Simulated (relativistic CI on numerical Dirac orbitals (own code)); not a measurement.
**Ions of bohrium: ground levels and radial parameters**

Each member is run with a single configuration, to see the trend of ground level, magnetic moment, spin-orbit coupling and shell size.

The numbers are computed with relativistic CI on numerical Dirac orbitals (own code) version 3 (Dirac-Coulomb-Breit CI, KLI orbitals optimised for each configuration, model QED (radiative potential, 1s self-energy scaled to tabulated hydrogen-like ionisation energies), valence Slater integrals scaled by 0.9), except any that are marked as measured or tabulated.

**1. The system**

| Item | Value |
| --- | --- |
| members | Bh [Rn] 5f14 6d5 7s2, Bh⁺ [Rn] 5f14 6d4 7s2, Bh²⁺ [Rn] 5f14 6d4 7s, Bh³⁺ [Rn] 5f14 6d4, Bh⁴⁺ [Rn] 5f14 6d3, Bh⁵⁺ [Rn] 5f14 6d2, Bh⁶⁺ [Rn] 5f14 6d |
| Slater scale | 0.9 |

**2. Bh, [Rn] 5f14 6d5 7s2**

Settings, as recorded:

```ini
atom Bh  Z=107  charge=0  electrons=107
nucleus A=270  rms_radius_fm=5.9733
hamiltonian dirac-coulomb  breit=on  qed=on  c_scale=1
orbitals kli  potential=per-configuration
slater_scale 0.9
correlation none
mixing on
configurations
  [Rn] 5f14 6d5 7s2
end
```

The run is started by

```sh
python run_levels.py task.json out
```

The settings of every run stand in task.json; they run in order.

The program writes no log. Results of the run, from its result record (rounded, main fields):

```text
{
  "status": "converged",
  "levels [i, E_cm, J2, conf, term, w_term, jj, w_jj, g, tau_s]": [
    [0, 0, 5, "6d5", "6S", 0.7765, "6d3/2^3 6d5/2^2", 0.4145, 1.892, "-"],
    [1, 10814.828, 5, "6d5", "4G", 0.297, "6d5/2", 0.6236, 1.025, 0.1053],
    [2, 15261.373, 7, "6d5", "4G", 0.6081, "6d3/2^3 6d5/2^2", 0.8788, 1.093, 0.3615],
    [3, 15843.74, 3, "6d5", "4D", 0.4333, "6d3/2^3 6d5/2^2", 0.8909, 1.345, 0.04893],
    [4, 16333.297, 11, "6d5", "4G", 0.6673, "6d3/2^3 6d5/2^2", 0.8145, 1.195, "-"],
    [5, 16938.794, 5, "6d5", "4G", 0.3788, "6d3/2^3 6d5/2^2", 0.4885, 1.104, 0.06156],
    [6, 17293.664, 9, "6d5", "4G", 0.7701, "6d3/2^3 6d5/2^2", 0.6044, 1.165, "-"],
    [7, 18518.464, 1, "6d5", "4P", 0.6282, "6d3/2^3 6d5/2^2", 0.5917, 1.823, "-"]
  ],
  "lines, the strongest and those to the lowest levels [upper, lower, type, S_au, A_per_s, branching]": [
    [1, 0, "M1", 1.669, 9.489, 0.9991],
    [2, 1, "M1", 6.025, 1.786, 0.6457],
    [3, 0, "M1", 0.7109, 19.07, 0.9328],
    [5, 0, "M1", 0.4112, 8.985, 0.5531],
    [5, 1, "M1", 6.91, 7.135, 0.4392]
  ],
  "n_levels_all": 37,
  "total_energy [Ha]": -41655.692124,
  "configurations [conf, odd, states, E_av_cm, breit_Ha, qed_Ha, corr_Ha]": [
    ["6d5", 0, 252, 31052.5, 66.45, 47.85, "-"]
  ],
  "radial 6d5 [Ha, bohr]": {"<r^-3>(6d)": 11.562, "<r^1>(6d)": 2.2324, "<r^2>(6d)": 5.9904, "<r^4>(6d)": 72.692, "F2(6d,6d)": 0.20848, "F4(6d,6d)": 0.13621, "zeta(6d)": 0.018037}
}
```

It took 0.2 s on 1 thread, shared host.

**3. Bh⁺, [Rn] 5f14 6d4 7s2**

Settings, as recorded:

```ini
atom Bh  Z=107  charge=1  electrons=106
nucleus A=270  rms_radius_fm=5.9733
hamiltonian dirac-coulomb  breit=on  qed=on  c_scale=1
orbitals kli  potential=per-configuration
slater_scale 0.9
correlation none
mixing on
configurations
  [Rn] 5f14 6d4 7s2
end
```

Result record:

```text
{
  "status": "converged",
  "levels [i, E_cm, J2, conf, term, w_term, jj, w_jj, g, tau_s]": [
    [0, 0, 0, "6d4", "5D", 0.5424, "6d3/2^4", 0.8445, "-", "-"],
    [1, 5334.9626, 2, "6d4", "5D", 0.7937, "6d3/2^3 6d5/2", 0.8889, 1.499, 0.1822],
    [2, 9510.8736, 4, "6d4", "5D", 0.8645, "6d3/2^2 6d5/2^2", 0.5167, 1.452, 0.314],
    [3, 12391.02, 6, "6d4", "5D", 0.7611, "6d3/2^2 6d5/2^2", 0.4562, 1.408, 1.139],
    [4, 13360.035, 8, "6d4", "5D", 0.4093, "6d3/2^3 6d5/2", 0.7379, 1.26, 68.55],
    [5, 18457.767, 0, "6d4", "5D", 0.436, "6d3/2^2 6d5/2^2", 0.7994, "-", 0.01505],
    [6, 19553.113, 8, "6d4", "3H", 0.5008, "6d3/2^2 6d5/2^2", 0.7033, 1.07, 0.1066],
    [7, 22447.905, 6, "6d4", "3G", 0.6261, "6d3/2^2 6d5/2^2", 0.5549, 0.928, 0.05289]
  ],
  "lines, the strongest and those to the lowest levels [upper, lower, type, S_au, A_per_s, branching]": [
    [1, 0, "M1", 4.019, 5.488, 1],
    [2, 1, "M1", 8.079, 3.174, 0.9967],
    [3, 2, "M1", 9.513, 0.8758, 0.9977],
    [5, 1, "M1", 1.09, 66.44, 0.9998],
    [7, 3, "M1", 2.606, 10.21, 0.5401]
  ],
  "n_levels_all": 34,
  "total_energy [Ha]": -41655.44301,
  "configurations [conf, odd, states, E_av_cm, breit_Ha, qed_Ha, corr_Ha]": [
    ["6d4", 0, 210, 33865.8, 66.45, 47.85, "-"]
  ],
  "radial 6d4 [Ha, bohr]": {"<r^-3>(6d)": 13.06, "<r^1>(6d)": 2.0723, "<r^2>(6d)": 5.0159, "<r^4>(6d)": 44.713, "F2(6d,6d)": 0.22847, "F4(6d,6d)": 0.15094, "zeta(6d)": 0.02062}
}
```

It took 0.18 s on 1 thread, shared host.

**4. Bh²⁺, [Rn] 5f14 6d4 7s**

Settings, as recorded:

```ini
atom Bh  Z=107  charge=2  electrons=105
nucleus A=270  rms_radius_fm=5.9733
hamiltonian dirac-coulomb  breit=on  qed=on  c_scale=1
orbitals kli  potential=per-configuration
slater_scale 0.9
correlation none
mixing on
configurations
  [Rn] 5f14 6d4 7s
end
```

Result record:

```text
{
  "status": "converged",
  "levels [i, E_cm, J2, conf, term, w_term, jj, w_jj, g, tau_s]": [
    [0, 0, 1, "6d4 7s", "6D", 0.714, "6d3/2^4 7s", 0.5268, 3.103, "-"],
    [1, 4070.9359, 3, "6d4 7s", "6D", 0.8617, "6d3/2^3 6d5/2 7s", 0.7235, 1.838, 0.2957],
    [2, 7765.6423, 5, "6d4 7s", "6D", 0.9056, "6d3/2^2 6d5/2^2 7s", 0.5697, 1.627, 0.3525],
    [3, 10817.647, 7, "6d4 7s", "6D", 0.8534, "6d3/2^2 6d5/2^2 7s", 0.503, 1.541, 0.7529],
    [4, 13258.422, 9, "6d4 7s", "6D", 0.7243, "6d3/2^2 6d5/2^2 7s", 0.4025, 1.481, 2.604],
    [5, 19859.533, 1, "6d4 7s", "4P", 0.384, "6d3/2^4 7s", 0.4015, 2.152, 0.01378],
    [6, 21941.716, 7, "6d4 7s", "4H", 0.5382, "6d3/2^3 6d5/2 7s", 0.7206, 0.8441, 0.1483],
    [7, 24050.633, 9, "6d4 7s", "4H", 0.4958, "6d3/2^2 6d5/2^2 7s", 0.474, 1.108, "-"]
  ],
  "lines, the strongest and those to the lowest levels [upper, lower, type, S_au, A_per_s, branching]": [
    [1, 0, "M1", 7.433, 3.382, 1],
    [2, 1, "M1", 12.49, 2.833, 0.9984],
    [5, 0, "M1", 0.2526, 26.69, 0.3679],
    [5, 1, "M1", 0.8631, 45.81, 0.6315],
    [6, 2, "M1", 0.1911, 1.836, 0.2722]
  ],
  "n_levels_all": 63,
  "total_energy [Ha]": -41654.875268,
  "configurations [conf, odd, states, E_av_cm, breit_Ha, qed_Ha, corr_Ha]": [
    ["6d4 7s", 0, 420, 43727.4, 66.45, 47.85, "-"]
  ],
  "radial 6d4 7s [Ha, bohr]": {"<r^-3>(6d)": 14.101, "<r^1>(6d)": 1.9836, "<r^2>(6d)": 4.5304, "<r^4>(6d)": 34.157, "F2(6d,6d)": 0.24144, "F4(6d,6d)": 0.16069, "zeta(6d)": 0.022171, "<r^1>(7s)": 2.5909, "<r^2>(7s)": 7.4846, "<r^4>(7s)": 81.031, "G2(6d,7s)": 0.14396}
}
```

It took 0.18 s on 1 thread, shared host.

**5. Bh³⁺, [Rn] 5f14 6d4**

Settings, as recorded:

```ini
atom Bh  Z=107  charge=3  electrons=104
nucleus A=270  rms_radius_fm=5.9733
hamiltonian dirac-coulomb  breit=on  qed=on  c_scale=1
orbitals kli  potential=per-configuration
slater_scale 0.9
correlation none
mixing on
configurations
  [Rn] 5f14 6d4
end
```

Result record:

```text
{
  "status": "converged",
  "levels [i, E_cm, J2, conf, term, w_term, jj, w_jj, g, tau_s]": [
    [0, 0, 0, "6d4", "5D", 0.5217, "6d3/2^4", 0.859, "-", "-"],
    [1, 6639.3822, 2, "6d4", "5D", 0.7848, "6d3/2^3 6d5/2", 0.8957, 1.499, 0.09648],
    [2, 11557.504, 4, "6d4", "5D", 0.8528, "6d3/2^2 6d5/2^2", 0.4994, 1.446, 0.1957],
    [3, 14786.643, 6, "6d4", "5D", 0.7395, "6d3/2^3 6d5/2", 0.4402, 1.398, 0.8254],
    [4, 15647.782, 8, "6d4", "5D", 0.3831, "6d3/2^3 6d5/2", 0.7624, 1.247, 101.2],
    [5, 21780.02, 0, "6d4", "5D", 0.4557, "6d3/2^2 6d5/2^2", 0.8153, "-", 0.009316],
    [6, 23000.899, 8, "6d4", "3H", 0.4869, "6d3/2^2 6d5/2^2", 0.7214, 1.082, 0.06335],
    [7, 26134.352, 6, "6d4", "3G", 0.6162, "6d3/2^2 6d5/2^2", 0.5597, 0.9376, 0.0332]
  ],
  "lines, the strongest and those to the lowest levels [upper, lower, type, S_au, A_per_s, branching]": [
    [1, 0, "M1", 3.939, 10.36, 1],
    [2, 1, "M1", 7.934, 5.091, 0.9963],
    [3, 2, "M1", 9.315, 1.209, 0.9976],
    [5, 1, "M1", 1.146, 107.3, 0.9999],
    [7, 3, "M1", 2.896, 16.31, 0.5413]
  ],
  "n_levels_all": 34,
  "total_energy [Ha]": -41653.929499,
  "configurations [conf, odd, states, E_av_cm, breit_Ha, qed_Ha, corr_Ha]": [
    ["6d4", 0, 210, 39164.4, 66.45, 47.85, "-"]
  ],
  "radial 6d4 [Ha, bohr]": {"<r^-3>(6d)": 15.264, "<r^1>(6d)": 1.9058, "<r^2>(6d)": 4.1387, "<r^4>(6d)": 27.201, "F2(6d,6d)": 0.25392, "F4(6d,6d)": 0.17016, "zeta(6d)": 0.023937}
}
```

Wall time 0.16 s (1 thread, shared host).

**6. Bh⁴⁺, [Rn] 5f14 6d3**

Settings, as recorded:

```ini
atom Bh  Z=107  charge=4  electrons=103
nucleus A=270  rms_radius_fm=5.9733
hamiltonian dirac-coulomb  breit=on  qed=on  c_scale=1
orbitals kli  potential=per-configuration
slater_scale 0.9
correlation none
mixing on
configurations
  [Rn] 5f14 6d3
end
```

Result record:

```text
{
  "status": "converged",
  "levels [i, E_cm, J2, conf, term, w_term, jj, w_jj, g, tau_s]": [
    [0, 0, 3, "6d3", "4F", 0.7253, "6d3/2^3", 0.8355, 0.5447, "-"],
    [1, 9335.7292, 5, "6d3", "4F", 0.9197, "6d3/2^2 6d5/2", 0.9393, 1.042, 0.03671],
    [2, 15114.361, 7, "6d3", "4F", 0.6998, "6d3/2^2 6d5/2", 0.7224, 1.146, 0.1824],
    [3, 15973.246, 3, "6d3", "4P", 0.446, "6d3/2^2 6d5/2", 0.8733, 1.332, 0.03195],
    [4, 17517.285, 9, "6d3", "2G", 0.4108, "6d3/2^2 6d5/2", 0.8709, 1.132, 5.54],
    [5, 18764.123, 1, "6d3", "4P", 0.6766, "6d3/2^2 6d5/2", 0.9785, 2.021, 0.09986],
    [6, 27339.669, 7, "6d3", "2G", 0.6731, "6d3/2 6d5/2^2", 0.8061, 0.9998, 0.0121],
    [7, 28707.836, 5, "6d3", "4P", 0.8279, "6d3/2 6d5/2^2", 0.4846, 1.517, 0.04032]
  ],
  "lines, the strongest and those to the lowest levels [upper, lower, type, S_au, A_per_s, branching]": [
    [1, 0, "M1", 7.448, 27.24, 1],
    [2, 1, "M1", 8.394, 5.461, 0.9963],
    [3, 0, "M1", 1.07, 29.39, 0.939],
    [3, 1, "M1", 0.9196, 1.813, 0.05793],
    [5, 0, "M1", 0.09813, 8.744, 0.8731]
  ],
  "n_levels_all": 19,
  "total_energy [Ha]": -41652.614428,
  "configurations [conf, odd, states, E_av_cm, breit_Ha, qed_Ha, corr_Ha]": [
    ["6d3", 0, 120, 32508.4, 66.45, 47.85, "-"]
  ],
  "radial 6d3 [Ha, bohr]": {"<r^-3>(6d)": 16.93, "<r^1>(6d)": 1.8243, "<r^2>(6d)": 3.7631, "<r^4>(6d)": 21.7, "F2(6d,6d)": 0.26758, "F4(6d,6d)": 0.18054, "zeta(6d)": 0.027162}
}
```

Run time: 0.16 s. Hardware: 1 thread, shared host.

**7. Bh⁵⁺, [Rn] 5f14 6d2**

Settings, as recorded:

```ini
atom Bh  Z=107  charge=5  electrons=102
nucleus A=270  rms_radius_fm=5.9733
hamiltonian dirac-coulomb  breit=on  qed=on  c_scale=1
orbitals kli  potential=per-configuration
slater_scale 0.9
correlation none
mixing on
configurations
  [Rn] 5f14 6d2
end
```

Result record:

```text
{
  "status": "converged",
  "levels [i, E_cm, J2, conf, term, w_term, jj, w_jj, g, tau_s]": [
    [0, 0, 4, "6d2", "3F", 0.8352, "6d3/2^2", 0.9614, 0.7277, "-"],
    [1, 14457.285, 6, "6d2", "3F", 1, "6d3/2 6d5/2", 1, 1.083, 0.01552],
    [2, 15255.205, 0, "6d2", "3P", 0.8545, "6d3/2^2", 0.9164, "-", 1.57],
    [3, 22727.042, 4, "6d2", "3P", 0.4695, "6d3/2 6d5/2", 0.9571, 1.192, 0.02227],
    [4, 23067.623, 8, "6d2", "3F", 0.6485, "6d3/2 6d5/2", 0.7928, 1.162, 0.1186],
    [5, 25045.632, 2, "6d2", "3P", 1, "6d3/2 6d5/2", 1, 1.501, 0.04896],
    [6, 37139.307, 8, "6d2", "1G", 0.6485, "6d5/2^2", 0.7928, 1.088, 0.009608],
    [7, 40749.184, 4, "6d2", "3P", 0.5166, "6d5/2^2", 0.9911, 1.246, 0.008139]
  ],
  "lines, the strongest and those to the lowest levels [upper, lower, type, S_au, A_per_s, branching]": [
    [1, 0, "M1", 5.531, 64.4, 0.9998],
    [3, 0, "M1", 0.6617, 41.91, 0.9334],
    [4, 1, "M1", 4.362, 8.345, 0.99],
    [5, 0, "M1", 0.03406, 4.812, 0.2356],
    [5, 2, "M1", 1.696, 14.31, 0.7007]
  ],
  "n_levels_all": 9,
  "total_energy [Ha]": -41650.858225,
  "configurations [conf, odd, states, E_av_cm, breit_Ha, qed_Ha, corr_Ha]": [
    ["6d2", 0, 45, 24703.3, 66.45, 47.85, "-"]
  ],
  "radial 6d2 [Ha, bohr]": {"<r^-3>(6d)": 18.644, "<r^1>(6d)": 1.756, "<r^2>(6d)": 3.4674, "<r^4>(6d)": 17.946, "F2(6d,6d)": 0.27976, "F4(6d,6d)": 0.18983, "zeta(6d)": 0.030483}
}
```

It took 0.16 s on 1 thread, shared host.

**8. Bh⁶⁺, [Rn] 5f14 6d**

Settings, as recorded:

```ini
atom Bh  Z=107  charge=6  electrons=101
nucleus A=270  rms_radius_fm=5.9733
hamiltonian dirac-coulomb  breit=on  qed=on  c_scale=1
orbitals kli  potential=per-configuration
slater_scale 0.9
correlation none
mixing on
configurations
  [Rn] 5f14 6d
end
```

Result record:

```text
{
  "status": "converged",
  "levels [i, E_cm, J2, conf, term, w_term, jj, w_jj, g, tau_s]": [
    [0, 0, 3, "6d", "2D", 1, "6d3/2", 1, 0.799, "-"],
    [1, 18626.579, 5, "6d", "2D", 1, "6d5/2", 1, 1.2, 0.01442]
  ],
  "lines, the strongest and those to the lowest levels [upper, lower, type, S_au, A_per_s, branching]": [
    [1, 0, "M1", 2.382, 69.22, 0.9979]
  ],
  "n_levels_all": 2,
  "total_energy [Ha]": -41648.614905,
  "configurations [conf, odd, states, E_av_cm, breit_Ha, qed_Ha, corr_Ha]": [
    ["6d", 0, 10, 11175.9, 66.45, 47.85, "-"]
  ],
  "radial 6d [Ha, bohr]": {"<r^-3>(6d)": 20.425, "<r^1>(6d)": 1.6963, "<r^2>(6d)": 3.2227, "<r^4>(6d)": 15.189, "zeta(6d)": 0.033872}
}
```

It took 0.15 s on 1 thread, shared host.

**9. The trend**

| ion | open shell | lowest level | LS (%) | g | moment (μB) | ζ (cm⁻¹) | F² (cm⁻¹) | <r> (bohr) |
| --- | --- | --- | --- | --- | --- | --- | --- | --- |
| Bh | 6d | 6S5/2 | 78 | 1.892 | 5.60 | 3959 | 45756 | 2.23 |
| Bh⁺ | 6d | 5D0 | 54 | - | 0.00 | 4525 | 50143 | 2.07 |
| Bh²⁺ | 6d | 6D1/2 | 71 | 3.103 | 2.69 | 4866 | 52990 | 1.98 |
| Bh³⁺ | 6d | 5D0 | 52 | - | 0.00 | 5253 | 55730 | 1.91 |
| Bh⁴⁺ | 6d | 4F3/2 | 73 | 0.545 | 1.05 | 5961 | 58727 | 1.82 |
| Bh⁵⁺ | 6d | 3F2 | 84 | 0.728 | 1.78 | 6690 | 61401 | 1.76 |
| Bh⁶⁺ | 6d | 2D3/2 | 100 | 0.799 | 1.55 | 7434 | - | 1.70 |

ζ, F² and <r> are unscaled and averaged over j; the moment is g√(J(J+1)) of the lowest level.

**10. Results**

| quantity | value |
| --- | --- |
| lowest levels | Bh 6S5/2, Bh⁺ 5D0, Bh²⁺ 6D1/2, Bh³⁺ 5D0, Bh⁴⁺ 4F3/2, Bh⁵⁺ 3F2, Bh⁶⁺ 2D3/2 |
| largest moment | 5.60 μB (Bh) |
| ζ, first and last | 6d 3960, 6d 7430 cm⁻¹ |
| <r>, first and last | 6d 2.23, 6d 1.70 bohr |

In words: The 6d shell shrinks from 2.23 to 1.70 bohr as electrons are stripped. ζ rises by a factor of 1.9 along the series. The largest moment belongs to Bh. For Bh⁺, Bh³⁺ the LS label holds under 70 % of the lowest level: spin-orbit coupling mixes terms.
